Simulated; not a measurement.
# C₂H₈F₂N₂Si: a spread of methods and bases

How do the results and run time of C₂H₈F₂N₂Si respond when the settings are drawn wide?

Computed with an electronic-structure code, Gaussian basis. Level: the settings change from run to run.

**1. The geometry**

The geometry comes from an earlier relaxation with PBE0-D4 in a triple-zeta def2 set; it is a stationary point, not always the lowest conformer.

SMILES `CN[Si](F)(F)NC`, 15 atoms, charge 0, spin multiplicity 1.

Atoms are counted from 1 here; the program's logs count them from 0.

Bond lengths: C1–N2 1.450 Å, C1–H8 1.094 Å, C1–H9 1.090 Å, C1–H10 1.096 Å, N2–Si3 1.684 Å, N2–H11 1.007 Å, Si3–F4 1.594 Å, Si3–F5 1.594 Å, Si3–N6 1.684 Å, N6–C7 1.450 Å, N6–H12 1.007 Å, C7–H13 1.094 Å, C7–H14 1.090 Å, C7–H15 1.096 Å. Angles: N2–C1–H8 111.0°, N2–C1–H9 109.5°, N2–C1–H10 112.7°, H8–C1–H9 107.4°, H8–C1–H10 108.2°, H9–C1–H10 107.8°, C1–N2–Si3 126.7°, C1–N2–H11 114.1°, Si3–N2–H11 117.2°, N2–Si3–F4 116.6°, N2–Si3–F5 105.6°, N2–Si3–N6 109.7°, F4–Si3–F5 102.9°, F4–Si3–N6 105.6°, F5–Si3–N6 116.6°, Si3–N6–C7 126.7°, Si3–N6–H12 117.2°, C7–N6–H12 114.1° and more.

**2. LC-wPBE/6-31++G****

in.yaml reads:

```yaml
crystal:
  periodic: [false, false, false]
  atoms:
    - {symbol: C, position_ang: [-2.184625, 1.464719, 0.755510]}
    - {symbol: N, position_ang: [-0.807659, 1.095318, 0.493638]}
    - {symbol: Si, position_ang: [-0.272157, -0.250703, -0.364642]}
    - {symbol: F, position_ang: [-0.171948, -0.094986, -1.948150]}
    - {symbol: F, position_ang: [-1.409854, -1.353452, -0.187536]}
    - {symbol: N, position_ang: [1.274888, -0.673331, 0.148372]}
    - {symbol: C, position_ang: [2.279372, -1.381990, -0.619662]}
    - {symbol: H, position_ang: [-2.306879, 1.821837, 1.782184]}
    - {symbol: H, position_ang: [-2.824563, 0.590323, 0.635184]}
    - {symbol: H, position_ang: [-2.549669, 2.242741, 0.076052]}
    - {symbol: H, position_ang: [-0.148083, 1.843334, 0.634228]}
    - {symbol: H, position_ang: [1.450413, -0.659536, 1.140003]}
    - {symbol: H, position_ang: [3.270517, -0.944803, -0.467860]}
    - {symbol: H, position_ang: [2.046735, -1.303677, -1.681879]}
    - {symbol: H, position_ang: [2.331615, -2.446497, -0.366039]}
basis:
  gaussian: {orbitals: "6-31++G**"}
hamiltonian: {xc: {name: LC-wPBE}}
```

Run with:

```bash
$ dft run in.yaml --threads 4 --pin off --events-out ev --progress --plain --max-ram 11315MiB
```

Output:

```text
Functional definition: LC-wPBE
  name "LC-wPBE"
  cite "Vydrov & Scuseria, J. Chem. Phys. 125, 234109 (2006) doi:10.1063/1.2409292"
  cite "Heyd & Scuseria, J. Chem. Phys. 120, 7274 (2004) doi:10.1063/1.1668634"
  cite "Ernzerhof & Perdew, J. Chem. Phys. 109, 3313 (1998) doi:10.1063/1.476928"
  cite "Perdew, Burke & Ernzerhof, Phys. Rev. Lett. 77, 3865 (1996) doi:10.1103/PhysRevLett.77.3865"
  parent pbe
  parameter omega = 0.4/bohr
  exchange = pbe_x_sr(omega) + exact_x_lr(omega)
  correlation = pbe_c
1825 factors; their error is unknown
653 factors; integrals over basis functions are off by at most 2.6e-5 eV
mean field evaluation 1: about -18483.4424 eV, gradient 7.1e1 eV
mean field evaluation 2: about -18486.5734 eV, gradient 6.0e1 eV
mean field evaluation 4: about -18492.8718 eV, gradient 1.9e0 eV
mean field evaluation 8: about -18492.8829 eV, gradient 1.5e-1 eV
mean field evaluation 16: about -18492.7957 eV, gradient 6.2e-5 eV
mean field -18492.79570603 eV, -679.5977073293 hartree, gradient 6.2e-5 eV, S^2 0.000000; 0 other end points of the search recorded, 0 dependent functions left out
reference -18492.79570604 eV, -679.5977073299 hartree; 33, 33 occupied and 152, 152 virtual orbitals, 1825 factors
Total energy: -18492.79570604 eV, -679.5977073299 hartree
```

Wall time 1.6 s (4 threads of Intel Xeon 6975P-C, shared host); peak memory 0.44 GiB.

**3. HF/def2-mTZVPP**

Set apart from the defaults: charge +1, multiplicity 2.

in.yaml: that of step 2 with these lines changed.

```diff
@@ -19,3 +19,5 @@
 basis:
-  gaussian: {orbitals: "6-31++G**"}
-hamiltonian: {xc: {name: LC-wPBE}}
+  gaussian: {orbitals: def2-mTZVPP}
+total_charge: 1
+magnetization: {spin_polarized: true, initial_magnetization: 1}
+hamiltonian: {xc: {name: HF}}
```

Launched as before.

Output:

```text
Functional definition: HF
  name "HF"
  cite "Fock, Z. Phys. 61, 126 (1930) doi:10.1007/BF01340294"
  parent pbe
  exchange = exact_x
  correlation = 0
2037 factors; their error is unknown
mean field evaluation 1: about -18417.8837 eV, gradient 4.3e1 eV
mean field evaluation 2: about -18423.1693 eV, gradient 2.5e1 eV
mean field evaluation 4: about -18425.1135 eV, gradient 1.7e0 eV
mean field evaluation 8: about -18425.2041 eV, gradient 4.8e-1 eV
mean field evaluation 16: about -18425.9728 eV, gradient 7.1e-2 eV
mean field evaluation 32: about -18426.3728 eV, gradient 2.7e-3 eV
mean field -18426.37427977 eV, -677.1567649364 hartree, gradient 1.5e-5 eV, S^2 0.761623; 1 other end points of the search recorded, 0 dependent functions left out
reference -18426.37427977 eV, -677.1567649364 hartree; 33, 32 occupied and 168, 169 virtual orbitals, 2037 factors
Total energy: -18426.37427977 eV, -677.1567649364 hartree
```

Wall time 4.8 s (4 threads of Intel Xeon 6975P-C, shared host); peak memory 0.83 GiB.

⟨S²⟩ 0.762.

**4. r2SCAN/pcseg-2**

This run has charge +1, multiplicity 2, rVV10 dispersion.

in.yaml: that of step 3 with these lines changed.

```diff
@@ -19,5 +19,6 @@
 basis:
-  gaussian: {orbitals: def2-mTZVPP}
+  gaussian: {orbitals: pcseg-2}
 total_charge: 1
 magnetization: {spin_polarized: true, initial_magnetization: 1}
-hamiltonian: {xc: {name: HF}}
+hamiltonian: {xc: {name: r2SCAN}, dispersion: rvv10}
+output: {forces: true}
```

The command is unchanged.

Output (excerpt; [...] marks lines left out):

```text
Functional definition: r2SCAN+rVV10
  name "r2SCAN+rVV10"
  cite "Furness, Kaplan, Ning, Perdew & Sun, J. Phys. Chem. Lett. 11, 8208 (2020) doi:10.1021/acs.jpclett.0c02405"
  cite "Furness, Kaplan, Ning, Perdew & Sun, J. Phys. Chem. Lett. 11, 9248 (2020) doi:10.1021/acs.jpclett.0c03077"
  cite "Vydrov & Van Voorhis, J. Chem. Phys. 133, 244103 (2010) doi:10.1063/1.3521275"
  cite "Sabatini, Gorni & de Gironcoli, Phys. Rev. B 87, 041108(R) (2013) doi:10.1103/PhysRevB.87.041108"
  cite "Ning et al., Phys. Rev. B 106, 075422 (2022) doi:10.1103/PhysRevB.106.075422"
  parent "r2scan"
[...]
1608 factors; their error is unknown
[...]
mean field -18488.77532996 eV, -679.4499612340 hartree, gradient 1.6e-5 eV, S^2 0.756682; 1 other end points of the search recorded, 0 dependent functions left out
[...]
Atom 5 at     1.274888    -0.673331     0.148372 Å, force     1.197213    -0.453324     0.169445 eV/Å
Atom 6 at     2.279372    -1.381990    -0.619662 Å, force    -0.400342     0.154777    -0.626788 eV/Å
Atom 7 at    -2.306879     1.821837     1.782184 Å, force     0.223214     0.222772     0.009925 eV/Å
Atom 8 at    -2.824563     0.590323     0.635184 Å, force     0.083802     0.035568    -0.075476 eV/Å
Atom 9 at    -2.549669     2.242741     0.076052 Å, force     0.141273     0.209660    -0.000545 eV/Å
Atom 10 at    -0.148083     1.843334     0.634228 Å, force     0.223596     0.334870     0.373580 eV/Å
Atom 11 at     1.450413    -0.659536     1.140003 Å, force     0.340221     0.179959     0.391580 eV/Å
Atom 12 at     3.270517    -0.944803    -0.467860 Å, force     0.016610    -0.003947     0.315038 eV/Å
Atom 13 at     2.046735    -1.303677    -1.681879 Å, force    -0.075883    -0.028564     0.085689 eV/Å
Atom 14 at     2.331615    -2.446497    -0.366039 Å, force     0.039698    -0.044620     0.245801 eV/Å
Dipole moment:     0.583699     0.532857     0.791003 e Å
```

Wall time 16 s (4 threads of Intel Xeon 6975P-C, shared host); peak memory 0.72 GiB.

Largest force 3.469 eV/Å, ⟨S²⟩ 0.757.

**5. B2GP-PLYP/STO-3G**

This run has charge +1, multiplicity 2, the search for lower states set to off.

in.yaml: that of step 4 with these lines changed.

```diff
@@ -19,6 +19,7 @@
 basis:
-  gaussian: {orbitals: pcseg-2}
+  gaussian: {orbitals: STO-3G}
 total_charge: 1
 magnetization: {spin_polarized: true, initial_magnetization: 1}
-hamiltonian: {xc: {name: r2SCAN}, dispersion: rvv10}
+hamiltonian: {xc: {name: B2GP-PLYP}}
+scf: {lower_state_search: off}
 output: {forces: true}
```

Launched as before.

Output (excerpt; [...] marks lines left out):

```text
Functional definition: B2GP-PLYP
  name "B2GP-PLYP"
  cite "Karton, Tarnopolsky, Lamère, Schatz & Martin, J. Phys. Chem. A 112, 12868 (2008) doi:10.1021/jp801805p"
  cite "Becke, Phys. Rev. A 38, 3098 (1988) doi:10.1103/PhysRevA.38.3098"
  cite "Lee, Yang & Parr, Phys. Rev. B 37, 785 (1988) doi:10.1103/PhysRevB.37.785"
[...]
638 factors; integrals over basis functions are off by at most 4.8e-5 eV
[...]
mean field -18229.57882042 eV, -669.9246651982 hartree, gradient 2.7e-6 eV, S^2 0.757411; 0 other end points of the search recorded, 0 dependent functions left out
11 core orbitals not correlated: weight in the atoms' cores, before any rotation towards them, 1.000 or more for the frozen orbitals, at most 0.000 for the correlated occupied ones
reference -18229.57893342 eV, -669.9246693507 hartree; 22, 21 occupied and 14, 15 virtual orbitals, 638 factors
[...]
Atom 6 at     2.279372    -1.381990    -0.619662 Å, force     0.925456    -0.370792    -1.435357 eV/Å
Atom 7 at    -2.306879     1.821837     1.782184 Å, force     0.021292     0.204519     0.429539 eV/Å
Atom 8 at    -2.824563     0.590323     0.635184 Å, force    -0.315154    -0.424940    -0.073433 eV/Å
Atom 9 at    -2.549669     2.242741     0.076052 Å, force    -0.149514     0.371628    -0.256409 eV/Å
Atom 10 at    -0.148083     1.843334     0.634228 Å, force     0.730268     1.371750     0.351166 eV/Å
Atom 11 at     1.450413    -0.659536     1.140003 Å, force     0.921063     0.123050     2.840724 eV/Å
Atom 12 at     3.270517    -0.944803    -0.467860 Å, force     0.509249     0.277723     0.450839 eV/Å
Atom 13 at     2.046735    -1.303677    -1.681879 Å, force    -0.301103     0.077200    -0.561687 eV/Å
Atom 14 at     2.331615    -2.446497    -0.366039 Å, force    -0.098171    -0.553956     0.536670 eV/Å
Dipole moment:     1.250579    -0.240720     0.474039 e Å
Checks for a lower state left out: starts, cluster_reference, orbital_swaps, neighbouring_geometries, increment
```

It took 2.3 s on 4 threads of Intel Xeon 6975P-C, shared host.

Largest force 6.781 eV/Å, ⟨S²⟩ 0.757.

**6. wB97X-V/def2-SVP**

Set apart from the defaults: finite nuclei, the search for lower states set to off.

in.yaml: that of step 5 with these lines changed.

```diff
@@ -19,6 +19,4 @@
 basis:
-  gaussian: {orbitals: STO-3G}
-total_charge: 1
-magnetization: {spin_polarized: true, initial_magnetization: 1}
-hamiltonian: {xc: {name: B2GP-PLYP}}
+  gaussian: {orbitals: def2-SVP, nuclear_model: gaussian}
+hamiltonian: {xc: {name: wB97X-V}}
 scf: {lower_state_search: off}
```

The command is unchanged.

Output (excerpt; [...] marks lines left out):

```text
Functional definition: wB97X-V
  name "wB97X-V"
  cite "Mardirossian & Head-Gordon, Phys. Chem. Chem. Phys. 16, 9904 (2014) doi:10.1039/C3CP54374A"
  cite "Becke, J. Chem. Phys. 107, 8554 (1997) doi:10.1063/1.475007"
  cite "Vydrov & Van Voorhis, J. Chem. Phys. 133, 244103 (2010) doi:10.1063/1.3521275"
[...]
      + integral(e_c_pw_opposite_spin*poly(b97_u_opposite, cos0, cos1)) + vv10(b, c)
[...]
1410 factors; integrals over basis functions are off by at most 1.5e-3 eV
394 factors; integrals over basis functions are off by at most 7.0e-6 eV
[...]
mean field -18485.62105884 eV, -679.3340439083 hartree, gradient 9.8e-6 eV, S^2 0.000000; 0 other end points of the search recorded, 0 dependent functions left out
[...]
reference -18485.62105688 eV, -679.3340438363 hartree; 33, 33 occupied and 109, 109 virtual orbitals, 1410 factors
Total energy: -18485.62105688 eV, -679.3340438363 hartree
[...]
Atom 7 at    -2.306879     1.821837     1.782184 Å, force    -0.075168     0.122967     0.326019 eV/Å
Atom 8 at    -2.824563     0.590323     0.635184 Å, force    -0.209860    -0.300858    -0.043747 eV/Å
Atom 9 at    -2.549669     2.242741     0.076052 Å, force    -0.144553     0.255874    -0.202091 eV/Å
Atom 10 at    -0.148083     1.843334     0.634228 Å, force     0.270843     0.274949     0.074645 eV/Å
Atom 11 at     1.450413    -0.659536     1.140003 Å, force     0.068499     0.034785     0.385557 eV/Å
Atom 12 at     3.270517    -0.944803    -0.467860 Å, force     0.336028     0.115612     0.027860 eV/Å
Atom 13 at     2.046735    -1.303677    -1.681879 Å, force    -0.086394     0.030507    -0.357930 eV/Å
Atom 14 at     2.331615    -2.446497    -0.366039 Å, force     0.044157    -0.347925     0.065320 eV/Å
Dipole moment:     0.297467     0.271540     0.403044 e Å
Checks for a lower state left out: stability, starts, cluster_reference, orbital_swaps, neighbouring_geometries, increment
```

Run time: 2.8 s. Hardware: 4 threads of Intel Xeon 6975P-C, shared host; peak memory 0.41 GiB.

Largest force 1.154 eV/Å, dipole 2.74 D.

(Continued in part 2 of 2.)
